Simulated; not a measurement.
# C4HF7O: one molecule under many settings, part 2 of 2

Gaussian basis; the settings change from run to run. Earlier steps stand in the parts before.

**7. wB97/6-31++G****

Input file in.yaml:

```yaml
crystal:
  periodic: [false, false, false]
  atoms:
    - {symbol: F, position_ang: [-0.166235, -0.349537, -2.301075]}
    - {symbol: C, position_ang: [-0.705029, 0.133477, -1.162159]}
    - {symbol: O, position_ang: [-0.004563, 1.261536, -0.733350]}
    - {symbol: C, position_ang: [0.918969, 0.943998, 0.234678]}
    - {symbol: F, position_ang: [1.176827, 2.028673, 0.944734]}
    - {symbol: F, position_ang: [2.064272, 0.509527, -0.305348]}
    - {symbol: C, position_ang: [0.258393, -0.187041, 1.058044]}
    - {symbol: F, position_ang: [1.135473, -0.985617, 1.655954]}
    - {symbol: F, position_ang: [-0.543984, 0.359841, 1.978097]}
    - {symbol: C, position_ang: [-0.592500, -0.912731, -0.020376]}
    - {symbol: F, position_ang: [0.024445, -2.020789, -0.427211]}
    - {symbol: F, position_ang: [-1.805880, -1.236722, 0.444783]}
    - {symbol: H, position_ang: [-1.739786, 0.420684, -1.352170]}
basis:
  gaussian: {orbitals: "6-31++G**"}
hamiltonian: {xc: {name: wB97}}
```

Launch:

```sh
$ dft run in.yaml --threads 4 --pin off --events-out ev --progress --plain --max-ram 46080MiB --backend cpu
```

What it wrote (excerpt; [...] marks lines left out):

```text
Functional definition: wB97
  name "wB97"
  cite "Chai & Head-Gordon, J. Chem. Phys. 128, 084106 (2008) doi:10.1063/1.2834918"
  cite "Becke, J. Chem. Phys. 107, 8554 (1997) doi:10.1063/1.475007"
[...]
  # The coefficients of nought are those of the uniform gas.
[...]
      + integral(e_c_pw_opposite_spin*poly(b97_u_opposite, 1, cos1, cos2, cos3, cos4))
2042 factors; their error is unknown
722 factors; integrals over basis functions are off by at most 2.2e-5 eV
[...]
mean field -25226.55891867 eV, -927.0589410853 hartree, gradient 7.7e-5 eV, S^2 0.000000; 0 other end points of the search recorded, 0 dependent functions left out
reference -25226.55889931 eV, -927.0589403737 hartree; 48, 48 occupied and 186, 186 virtual orbitals, 2042 factors
Total energy: -25226.55889931 eV, -927.0589403737 hartree
```

Run time: 11 s. Hardware: 4 threads of AMD EPYC 7R13, shared host; peak memory 0.87 GiB.

**8. r2SCAN0/aug-cc-pVDZ**

This run has D4 dispersion.

in.yaml: that of step 7 with these lines changed.

```diff
@@ -17,3 +17,3 @@
 basis:
-  gaussian: {orbitals: "6-31++G**"}
-hamiltonian: {xc: {name: wB97}}
+  gaussian: {orbitals: aug-cc-pVDZ}
+hamiltonian: {xc: {name: r2SCAN0}, dispersion: d4}
```

Launch:

```sh
$ dft run in.yaml --threads 4 --pin off --events-out ev --progress --plain --max-ram 46080MiB --backend cuda --devices 0, --max-vram 37GiB
```

What it wrote (excerpt; [...] marks lines left out):

```text
Functional definition: r2SCAN0
  name "r2SCAN0"
  cite "Bursch, Neugebauer, Ehlert & Grimme, J. Chem. Phys. 156, 134105 (2022) doi:10.1063/5.0086040"
  cite "Furness, Kaplan, Ning, Perdew & Sun, J. Phys. Chem. Lett. 11, 8208 (2020) doi:10.1021/acs.jpclett.0c02405"
  cite "Furness, Kaplan, Ning, Perdew & Sun, J. Phys. Chem. Lett. 11, 9248 (2020) doi:10.1021/acs.jpclett.0c03077"
  parent r2scan
[...]
2438 factors; their error is unknown
[...]
mean field -25218.05562100 eV, -926.7464506599 hartree, gradient 2.2e-5 eV, S^2 0.000000; 0 other end points of the search recorded, 0 dependent functions left out
reference -25218.05564028 eV, -926.7464513681 hartree; 48, 48 occupied and 237, 237 virtual orbitals, 2438 factors
Total energy: -25218.16370485 eV, -926.7504226680 hartree
```

Wall time 2.7 s (1 × H100 (card shared with other runs) with 4 threads of AMD EPYC 7R13, shared host); peak host memory 0.93 GiB.

**9. wPBEh/cc-pVTZ**

Options: charge +1, multiplicity 2, a grid of angular degree 11, finite nuclei, a point charge of 2.00 e beside it.

in.yaml: that of step 8 with these lines changed.

```diff
@@ -17,3 +17,5 @@
 basis:
-  gaussian: {orbitals: aug-cc-pVDZ}
-hamiltonian: {xc: {name: r2SCAN0}, dispersion: d4}
+  gaussian: {orbitals: cc-pVTZ, final_grid: {core_spheres: 5, valence_spheres: 4, degree: 11}, nuclear_model: gaussian, point_charges: [{charge: 2.00, position_ang: [5.438, -0.330, -0.068]}]}
+total_charge: 1
+magnetization: {spin_polarized: true, initial_magnetization: 1}
+hamiltonian: {xc: {name: wPBEh}}
```

The command is unchanged.

What it wrote (excerpt; [...] marks lines left out):

```text
Functional definition: wPBEh
  name "wPBEh"
  cite "Heyd, Scuseria & Ernzerhof, J. Chem. Phys. 118, 8207 (2003) doi:10.1063/1.1564060"
  cite "Krukau, Vydrov, Izmaylov & Scuseria, J. Chem. Phys. 125, 224106 (2006) doi:10.1063/1.2404663"
  cite "Heyd & Scuseria, J. Chem. Phys. 120, 7274 (2004) doi:10.1063/1.1668634"
  cite "Ernzerhof & Perdew, J. Chem. Phys. 109, 3313 (1998) doi:10.1063/1.476928"
  cite "Perdew, Burke & Ernzerhof, Phys. Rev. Lett. 77, 3865 (1996) doi:10.1103/PhysRevLett.77.3865"
  parent pbe
[...]
1941 factors; their error is unknown
116 factors; integrals over basis functions are off by at most 2.1e-7 eV
[...]
mean field -25199.50477219 eV, -926.0647195401 hartree, gradient 2.6e-5 eV, S^2 0.752738; 2 other end points of the search recorded, 0 dependent functions left out
reference -25199.50478594 eV, -926.0647200456 hartree; 48, 47 occupied and 326, 327 virtual orbitals, 1941 factors
Total energy: -25199.50478594 eV, -926.0647200456 hartree
```

Run time: 5.5 s. Hardware: 1 × H100 (card shared with other runs) with 4 threads of AMD EPYC 7R13, shared host; peak host memory 0.98 GiB.

⟨S²⟩ 0.753.

**10. wB97X/STO-3G**

Set apart from the defaults: charge -1, multiplicity 2, coordinates scaled by 1.25.

Input file in.yaml:

```yaml
crystal:
  periodic: [false, false, false]
  atoms:
    - {symbol: F, position_ang: [-0.207794, -0.436921, -2.876343]}
    - {symbol: C, position_ang: [-0.881287, 0.166846, -1.452699]}
    - {symbol: O, position_ang: [-0.005703, 1.576920, -0.916687]}
    - {symbol: C, position_ang: [1.148711, 1.179997, 0.293347]}
    - {symbol: F, position_ang: [1.471034, 2.535841, 1.180917]}
    - {symbol: F, position_ang: [2.580340, 0.636909, -0.381685]}
    - {symbol: C, position_ang: [0.322991, -0.233801, 1.322555]}
    - {symbol: F, position_ang: [1.419341, -1.232021, 2.069943]}
    - {symbol: F, position_ang: [-0.679981, 0.449802, 2.472621]}
    - {symbol: C, position_ang: [-0.740624, -1.140914, -0.025470]}
    - {symbol: F, position_ang: [0.030556, -2.525986, -0.534014]}
    - {symbol: F, position_ang: [-2.257350, -1.545903, 0.555979]}
    - {symbol: H, position_ang: [-2.174732, 0.525855, -1.690212]}
basis:
  gaussian: {orbitals: STO-3G}
total_charge: -1
magnetization: {spin_polarized: true, initial_magnetization: 1}
hamiltonian: {xc: {name: wB97X}}
output: {forces: true}
```

Launch:

```sh
$ dft run in.yaml --threads 4 --pin off --events-out ev --progress --plain --max-ram 46080MiB --backend cpu
```

What it wrote (excerpt; [...] marks lines left out):

```text
Functional definition: wB97X
  name "wB97X"
  cite "Chai & Head-Gordon, J. Chem. Phys. 128, 084106 (2008) doi:10.1063/1.2834918"
  cite "Becke, J. Chem. Phys. 107, 8554 (1997) doi:10.1063/1.475007"
[...]
  # The coefficients of nought are those of the uniform gas.
[...]
      + exact_x_lr(omega)
[...]
      + integral(e_c_pw_opposite_spin*poly(b97_u_opposite, 1, cos1, cos2, cos3, cos4))
874 factors; integrals over basis functions are off by at most 3.9e-5 eV
224 factors; integrals over basis functions are off by at most 9.0e-7 eV
[...]
mean field -24853.16182416 eV, -913.3368509598 hartree, gradient 2.7e-5 eV, S^2 0.776556; 2 other end points of the search recorded, 0 dependent functions left out
[...]
reference -24853.16181093 eV, -913.3368504734 hartree; 49, 48 occupied and 12, 13 virtual orbitals, 874 factors
Total energy: -24853.16181093 eV, -913.3368504734 hartree
[...]
Atom 3 at     1.148711     1.179997     0.293347 Å, force     1.758349     0.768977    -0.470006 eV/Å
Atom 4 at     1.471034     2.535841     1.180917 Å, force    -1.072375    -4.770292    -3.871423 eV/Å
Atom 5 at     2.580340     0.636909    -0.381685 Å, force    -5.354110     2.556445     2.307639 eV/Å
Atom 6 at     0.322991    -0.233801     1.322555 Å, force     0.056658    -0.307672     3.385093 eV/Å
Atom 7 at     1.419341    -1.232021     2.069943 Å, force    -3.670089     3.431712    -2.105554 eV/Å
Atom 8 at    -0.679981     0.449802     2.472621 Å, force     3.689518    -2.472333    -3.727949 eV/Å
Atom 9 at    -0.740624    -1.140914    -0.025470 Å, force    -1.440602    -2.851348    -0.279955 eV/Å
Atom 10 at     0.030556    -2.525986    -0.534014 Å, force    -3.256235     5.018012     1.623594 eV/Å
Atom 11 at    -2.257350    -1.545903     0.555979 Å, force     5.301456     1.147887    -2.521608 eV/Å
Atom 12 at    -2.174732     0.525855    -1.690212 Å, force     5.095354    -1.072055     0.717039 eV/Å
Dipole moment:    -0.107535     0.062596    -0.166987 e Å
```

It took 9 s on 4 threads of AMD EPYC 7R13, shared host; peak memory 0.54 GiB.

Largest force 7.026 eV/Å, ⟨S²⟩ 0.777.

**11. All runs side by side**

| level | charge | multiplicity | geometry | functions | energy (eV) | time |
| --- | --- | --- | --- | --- | --- | --- |
| LC-wPBE/6-31G | 0 | 1 | relaxed | 110 | -25206.911 | 3.3 s |
| revPBE0/def2-TZVP | 0 | 1 | relaxed | 378 | -25227.878 | 3.1 s |
| CCSD/cc-pVTZ | 0 | 1 | relaxed | 374 | -25195.676 | 8 s |
| B2PLYP/STO-3G | 0 | 1 | relaxed | 61 | -24842.298 | 2.3 s |
| PBE0-DH/6-31G | 0 | 1 | shaken | 110 | -25190.363 | 37 s |
| wB97/6-31++G** | 0 | 1 | relaxed | 234 | -25226.559 | 11 s |
| r2SCAN0/aug-cc-pVDZ | 0 | 1 | relaxed | 285 | -25218.164 | 2.7 s |
| wPBEh/cc-pVTZ | 1 | 2 | relaxed, point charge | 374 | -25199.505 | 5.5 s |
| wB97X/STO-3G | -1 | 2 | scaled | 61 | -24853.162 | 9 s |

**12. Outcome**

What follows sums up all 2 parts.

| quantity | value |
| --- | --- |
| runs | 9 |
| quickest | B2PLYP/STO-3G, 2.3 s |
| slowest | PBE0-DH/6-31G, 37 s |
| spread of total energies, same state and geometry | 385.6 eV |
| dipole, same state and geometry | 1.52 to 1.74 D |

What this shows: Run time spans a factor of 16, from B2PLYP/STO-3G to PBE0-DH/6-31G. The jobs differ in tasks and options as well as level. Total energies at one charge and spin differ by 386 eV between levels, so only differences within one level mean anything. At the PBE0-D4/def2-TZVP geometry and in the same state, the sound runs without point charges leave forces up to 2.47 eV/Å (LC-wPBE/6-31G), against 5.1 eV/Å where the atoms were moved.
